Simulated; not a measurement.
# CH₄Ga (doublet): one geometry, many settings at a displaced geometry (v1), part 2 of 2

Gaussian basis; the settings change from run to run. Earlier steps stand in the parts before.

## (7) CCSDT(Q)/B on ROHF/6-31G

The input, in.yaml:

```yaml
crystal:
  periodic: [false, false, false]
  atoms:
    - {symbol: C, position_ang: [0.002333, 0.013081, 1.635403]}
    - {symbol: Ga, position_ang: [0.001500, -0.003061, -0.312602]}
    - {symbol: H, position_ang: [0.049464, 0.965058, 2.178752]}
    - {symbol: H, position_ang: [-0.053313, -0.915375, 2.208554]}
    - {symbol: H, position_ang: [-0.095698, 1.377277, -1.144123]}
    - {symbol: H, position_ang: [-0.031987, -1.371068, -1.106939]}
basis:
  gaussian: {orbitals: 6-31G, fitting: {mean_field: def2-universal-jkfit}}
magnetization: {spin_polarized: false, initial_magnetization: 1}
hamiltonian: {pseudopotentials: {relativity: scalar}}
correlation: {method: ccsdt_q_b, electrons: outside_noble_gas}
```

On the command line:

```bash
$ dft run in.yaml --threads 1 --pin off --events-out ev --progress --plain --max-ram 2393MiB
```

Output:

```text
Functional definition: HF
  name "HF"
  cite "Fock, Z. Phys. 61, 126 (1930) doi:10.1007/BF01340294"
  parent pbe
  exchange = exact_x
  correlation = 0
413 factors; integrals over basis functions are off by at most 9.3e-2 eV
mean field evaluation 1: about -53830.8589 eV, gradient 1.4e1 eV
mean field evaluation 2: about -53831.4862 eV, gradient 4.0e0 eV
mean field evaluation 4: about -53831.5551 eV, gradient 3.0e-1 eV
mean field evaluation 8: about -53830.8587 eV, gradient 1.4e1 eV
mean field evaluation 16: about -53827.7216 eV, gradient 1.0e0 eV
mean field evaluation 32: about -53827.6926 eV, gradient 1.4e-2 eV
mean field -53831.55534218 eV, -1978.2731704866 hartree, gradient 5.9e-7 eV, S^2 0.750000; 0 other end points of the search recorded, 0 dependent functions left out
15 core orbitals not correlated: weight in the atoms' cores, before any rotation towards them, 0.988 or more for the frozen orbitals, at most 0.011 for the correlated occupied ones
reference -53831.55534218 eV, -1978.2731704866 hartree; 6, 5 occupied and 25, 26 virtual orbitals, 413 factors
second order -3.05835535 eV of doubles, -0.03295475 eV of singles
cycle   1  -3.60658693 eV  change   -5.1e-1 eV  update   6.5e-2
cycle   2  -3.92233040 eV  change   -3.2e-1 eV  update   2.9e-2
cycle   3  -3.96030133 eV  change   -3.8e-2 eV  update   1.0e-2
cycle   4  -3.95984549 eV  change    4.6e-4 eV  update   4.5e-3
cycle   5  -3.96129170 eV  change   -1.4e-3 eV  update   1.8e-3
cycle   6  -3.96157677 eV  change   -2.9e-4 eV  update   8.3e-4
cycle   7  -3.96158378 eV  change   -7.0e-6 eV  update   3.6e-4
cycle   8  -3.96175821 eV  change   -1.7e-4 eV  update   1.9e-4
cycle   9  -3.96177228 eV  change   -1.4e-5 eV  update   9.9e-5
cycle  10  -3.96173532 eV  change    3.7e-5 eV  update   5.3e-5
cycle  11  -3.96175442 eV  change   -1.9e-5 eV  update   2.7e-5
cycle  12  -3.96175325 eV  change    1.2e-6 eV  update   1.6e-5
cycle  13  -3.96176490 eV  change   -1.2e-5 eV  update   8.8e-6
cycle  14  -3.96176363 eV  change    1.3e-6 eV  update   4.5e-6
cycle  15  -3.96176050 eV  change    3.1e-6 eV  update   2.1e-6
cycle  16  -3.96175882 eV  change    1.7e-6 eV  update   8.8e-7
cycle  17  -3.96175843 eV  change    4.0e-7 eV  update   3.9e-7
perturbative correction -0.00458185 eV, -0.0001683798 hartree
Total energy: -53835.52168246 eV, -1978.4189308033 hartree
Relativity: scalar
```

Run time: 15 s. Hardware: 1 thread of Arm Neoverse V1, shared host.

From the report: correlation -3.9663 eV; T1 0.016; largest double amplitude 0.06.

## (8) BCCD on UHF/6-31G*

in.yaml: that of step 7 with these lines changed.

```diff
@@ -10,5 +10,7 @@
 basis:
-  gaussian: {orbitals: 6-31G, fitting: {mean_field: def2-universal-jkfit}}
-magnetization: {spin_polarized: false, initial_magnetization: 1}
-hamiltonian: {pseudopotentials: {relativity: scalar}}
-correlation: {method: ccsdt_q_b, electrons: outside_noble_gas}
+  gaussian: {orbitals: "6-31G*"}
+magnetization: {spin_polarized: true, initial_magnetization: 1}
+correlation: {method: bccd, electrons: outside_noble_gas, diis_vectors: 12}
+accuracy: high
+scf: {omitted_lower_state_checks: [cluster_reference]}
+output: {forces: true}
```

Launched as before.

Output:

```text
Functional definition: HF
  name "HF"
  cite "Fock, Z. Phys. 61, 126 (1930) doi:10.1007/BF01340294"
  parent pbe
  exchange = exact_x
  correlation = 0
these checks for a lower state are left out or cut short: cluster_reference
1175 factors; integrals over basis functions are off by at most 4.2e-9 eV
mean field evaluation 1: about -53417.5549 eV, gradient 1.1e1 eV
mean field evaluation 2: about -53417.5910 eV, gradient 1.1e1 eV
mean field evaluation 4: about -53418.4540 eV, gradient 1.9e0 eV
mean field evaluation 8: about -53418.4745 eV, gradient 3.3e-3 eV
mean field -53418.47453875 eV, -1963.0927309565 hartree, gradient 1.0e-8 eV, S^2 0.760074; 0 other end points of the search recorded, 0 dependent functions left out
15 core orbitals not correlated: weight in the atoms' cores, before any rotation towards them, 0.994 or more for the frozen orbitals, at most 0.006 for the correlated occupied ones
reference -53418.47453875 eV, -1963.0927309565 hartree; 6, 5 occupied and 37, 38 virtual orbitals, 1175 factors
second order -4.34950456 eV of doubles, -0.00000000 eV of singles
cycle   1  -4.95548478 eV  change   -6.1e-1 eV  update   6.2e-2
cycle   2  -5.19190300 eV  change   -2.4e-1 eV  update   2.5e-2
cycle   3  -5.21226718 eV  change   -2.0e-2 eV  update   8.6e-3
cycle   4  -5.21019681 eV  change    2.1e-3 eV  update   3.9e-3
cycle   5  -5.20908844 eV  change    1.1e-3 eV  update   1.4e-3
cycle   6  -5.20932252 eV  change   -2.3e-4 eV  update   4.8e-4
cycle   7  -5.20927688 eV  change    4.6e-5 eV  update   1.5e-4
cycle   8  -5.20927814 eV  change   -1.3e-6 eV  update   6.4e-5
cycle   9  -5.20925698 eV  change    2.1e-5 eV  update   2.9e-5
cycle  10  -5.20924367 eV  change    1.3e-5 eV  update   1.3e-5
cycle  11  -5.20924607 eV  change   -2.4e-6 eV  update   6.5e-6
cycle  12  -5.20924651 eV  change   -4.4e-7 eV  update   3.2e-6
cycle  13  -5.20924694 eV  change   -4.2e-7 eV  update   1.4e-6
cycle  14  -5.20924735 eV  change   -4.1e-7 eV  update   5.2e-7
cycle  15  -5.20924739 eV  change   -4.9e-8 eV  update   2.8e-7
cycle  16  -5.20924732 eV  change    7.8e-8 eV  update   1.5e-7
cycle  17  -5.20924729 eV  change    2.8e-8 eV  update   8.1e-8
cycle  18  -5.20924729 eV  change   -5.0e-9 eV  update   3.6e-8
cycle  19  -5.20924729 eV  change   5.3e-10 eV  update   2.0e-8
cycle  20  -5.20924725 eV  change    4.6e-8 eV  update   6.7e-8
cycle  21  -5.20924723 eV  change    1.5e-8 eV  update   2.0e-8
cycle  22  -5.20924723 eV  change    1.4e-9 eV  update   5.4e-9
cycle  23  -5.20924723 eV  change  -3.0e-10 eV  update   1.9e-9
cycle  24  -5.20924723 eV  change  -2.7e-11 eV  update  7.9e-10
the calculation of the forces begins
mean field evaluation 16: about -53418.4313 eV, gradient 2.5e-1 eV
Total energy: -53423.68378598 eV, -1963.2841672612 hartree
Atom 0 at     0.002333     0.013081     1.635403 Å, force     0.058797     0.174590    -0.228109 eV/Å
Atom 1 at     0.001500    -0.003061    -0.312602 Å, force    -0.212311     0.311296    -0.294594 eV/Å
Atom 2 at     0.049464     0.965058     2.178752 Å, force    -0.033503    -0.414882     0.192893 eV/Å
Atom 3 at    -0.053313    -0.915375     2.208554 Å, force     0.031273     0.277116     0.227869 eV/Å
Atom 4 at    -0.095698     1.377277    -1.144123 Å, force     0.093842    -0.127444     0.163983 eV/Å
Atom 5 at    -0.031987    -1.371068    -1.106939 Å, force     0.061902    -0.220676    -0.062042 eV/Å
Dipole moment:     0.029301    -0.007751     0.194676 e Å
Checks for a lower state left out: cluster_reference
```

It took 15 s on 1 thread of Arm Neoverse V1, shared host; peak memory 0.38 GiB.

From the report: ⟨S²⟩ of the determinant 0.760 (pure doublet: 0.75); correlation -5.2092 eV; largest double amplitude 0.06.

## (9) CASCI(3,5)/STO-3G

The input, in.yaml:

```yaml
crystal:
  periodic: [false, false, false]
  atoms:
    - {symbol: C, position_ang: [0.002333, 0.013081, 1.635403]}
    - {symbol: Ga, position_ang: [0.001500, -0.003061, -0.312602]}
    - {symbol: H, position_ang: [0.049464, 0.965058, 2.178752]}
    - {symbol: H, position_ang: [-0.053313, -0.915375, 2.208554]}
    - {symbol: H, position_ang: [-0.095698, 1.377277, -1.144123]}
    - {symbol: H, position_ang: [-0.031987, -1.371068, -1.106939]}
basis:
  gaussian: {orbitals: STO-3G}
magnetization: {spin_polarized: false, initial_magnetization: 1}
hamiltonian: {pseudopotentials: {relativity: scalar}}
correlation: {active_space: {window: {electrons: 3, orbitals: 5}, fixed_orbitals: true, states: [{multiplicity: 2, weights: [1, 0.5, 0.5, 1]}, {multiplicity: 4, weights: [1]}], root: 2}}
scf: {lower_state_search: off}
```

The command is unchanged.

Output:

```text
Functional definition: HF
  name "HF"
  cite "Fock, Z. Phys. 61, 126 (1930) doi:10.1007/BF01340294"
  parent pbe
  exchange = exact_x
  correlation = 0
these checks for a lower state are left out or cut short: stability, starts, cluster_reference, orbital_swaps, neighbouring_geometries, increment
385 factors; integrals over basis functions are off by at most 3.4e-8 eV
mean field evaluation 1: about -53203.6320 eV, gradient 1.0e1 eV
mean field evaluation 2: about -53203.6619 eV, gradient 1.0e1 eV
mean field evaluation 4: about -53204.6307 eV, gradient 1.7e0 eV
mean field evaluation 8: about -53204.7245 eV, gradient 3.6e-1 eV
mean field evaluation 16: about -53204.7458 eV, gradient 2.5e-6 eV
mean field -53204.74584134 eV, -1955.2383461973 hartree, gradient 2.5e-6 eV, S^2 0.750000; 0 other end points of the search recorded, 0 dependent functions left out
reference -53204.74584134 eV, -1955.2383461973 hartree; 21, 20 occupied and 6, 7 virtual orbitals, 385 factors
state -53206.62771271 eV, -1955.3075036947 hartree
state -53204.79590192 eV, -1955.2401858897 hartree
state -53204.54967480 eV, -1955.2311372099 hartree
state -53198.50734766 eV, -1955.0090857832 hartree
state -53204.78844832 eV, -1955.2399119750 hartree
Total energy: -53204.54967480 eV, -1955.2311372099 hartree
Relativity: scalar
Checks for a lower state left out: stability, starts, cluster_reference, orbital_swaps, neighbouring_geometries, increment
```

It took 0.21 s on 1 thread of Arm Neoverse V1, shared host.

From the report: 50 determinants; active occupations (of the averaged states) 1.16, 1.12, 0.50, 0.21, 0.00.

## (10) MP2 on UHF/6-31G*

The input, in.yaml:

```yaml
crystal:
  periodic: [false, false, false]
  atoms:
    - {symbol: C, position_ang: [0.002333, 0.013081, 1.635403]}
    - {symbol: Ga, position_ang: [0.001500, -0.003061, -0.312602]}
    - {symbol: H, position_ang: [0.049464, 0.965058, 2.178752]}
    - {symbol: H, position_ang: [-0.053313, -0.915375, 2.208554]}
    - {symbol: H, position_ang: [-0.095698, 1.377277, -1.144123]}
    - {symbol: H, position_ang: [-0.031987, -1.371068, -1.106939]}
basis:
  gaussian: {orbitals: "6-31G*"}
magnetization: {spin_polarized: true, initial_magnetization: 1}
correlation: {method: mp2, electrons: outside_noble_gas}
```

Same command.

Output:

```text
Functional definition: HF
  name "HF"
  cite "Fock, Z. Phys. 61, 126 (1930) doi:10.1007/BF01340294"
  parent pbe
  exchange = exact_x
  correlation = 0
581 factors; integrals over basis functions are off by at most 7.0e-4 eV
mean field evaluation 1: about -53417.5673 eV, gradient 1.1e1 eV
mean field evaluation 2: about -53417.5924 eV, gradient 1.1e1 eV
mean field evaluation 4: about -53418.4538 eV, gradient 1.9e0 eV
mean field evaluation 8: about -53418.4743 eV, gradient 2.9e-3 eV
mean field -53418.47433099 eV, -1963.0927233215 hartree, gradient 2.0e-6 eV, S^2 0.760074; 0 other end points of the search recorded, 0 dependent functions left out
15 core orbitals not correlated: weight in the atoms' cores, before any rotation towards them, 0.994 or more for the frozen orbitals, at most 0.006 for the correlated occupied ones
reference -53418.47433099 eV, -1963.0927233215 hartree; 6, 5 occupied and 37, 38 virtual orbitals, 581 factors
second order -4.34944606 eV of doubles, -0.00000000 eV of singles
Total energy: -53422.82377705 eV, -1963.2525625162 hartree
```

Wall time 0.75 s (1 thread of Arm Neoverse V1, shared host).

From the report: ⟨S²⟩ of the determinant 0.760 (pure doublet: 0.75).

## (11) The runs in one table

Where basis and cores are those of an earlier UCCSDT(Q)/cc-pVDZ run (-53431.6212 eV), and the records show the same count of frozen orbitals and kind of state, the miss against it is given; a blank cell means that this couldn't be shown.

```tsv
level	correlated	functions	energy (eV)	from UCCSDT(Q) (meV)	time
NEVPT2(3,4)/6-31G (mean of several states, beside a point charge)	valence	46	-53421.6603		2.1 s
CCSD on ROHF/cc-pVDZ	outside noble gas	61	-53431.4600	161.2	2 s
CCSD/def2-mTZVP (on B3LYP orbitals)	outside noble gas	67	-53431.5659		3.6 s
CASSCF(5,3)/6-31G		46	-53416.8126		0.72 s
HF (ROHF)/cc-pVDZ		61	-53425.3488	6272.4	0.66 s
CCSDT(Q)/B on ROHF/6-31G (relativity set)	outside noble gas	46	-53835.5217		15 s
BCCD on UHF/6-31G*	outside noble gas	58	-53423.6838		15 s
CASCI(3,5)/STO-3G (excited root 2 of an average, relativity set)		27	-53204.5497		0.21 s
MP2 on UHF/6-31G*	outside noble gas	58	-53422.8238		0.75 s
```

## (12) Outcome

What follows sums up all 2 parts.

```
quantity                                                                     value
    runs                                                                         9
quickest  CASCI(3,5)/STO-3G (excited root 2 of an average, relativity set), 0.21 s
 slowest                           CCSDT(Q)/B on ROHF/6-31G (relativity set), 15 s
```

**Reading.** CCSDT(Q)/B on ROHF/6-31G (relativity set) took 72 times as long as CASCI(3,5)/STO-3G (excited root 2 of an average, relativity set); the jobs differ in more than the method. Hartree-Fock, CASSCF and CASCI lack dynamic correlation by design.
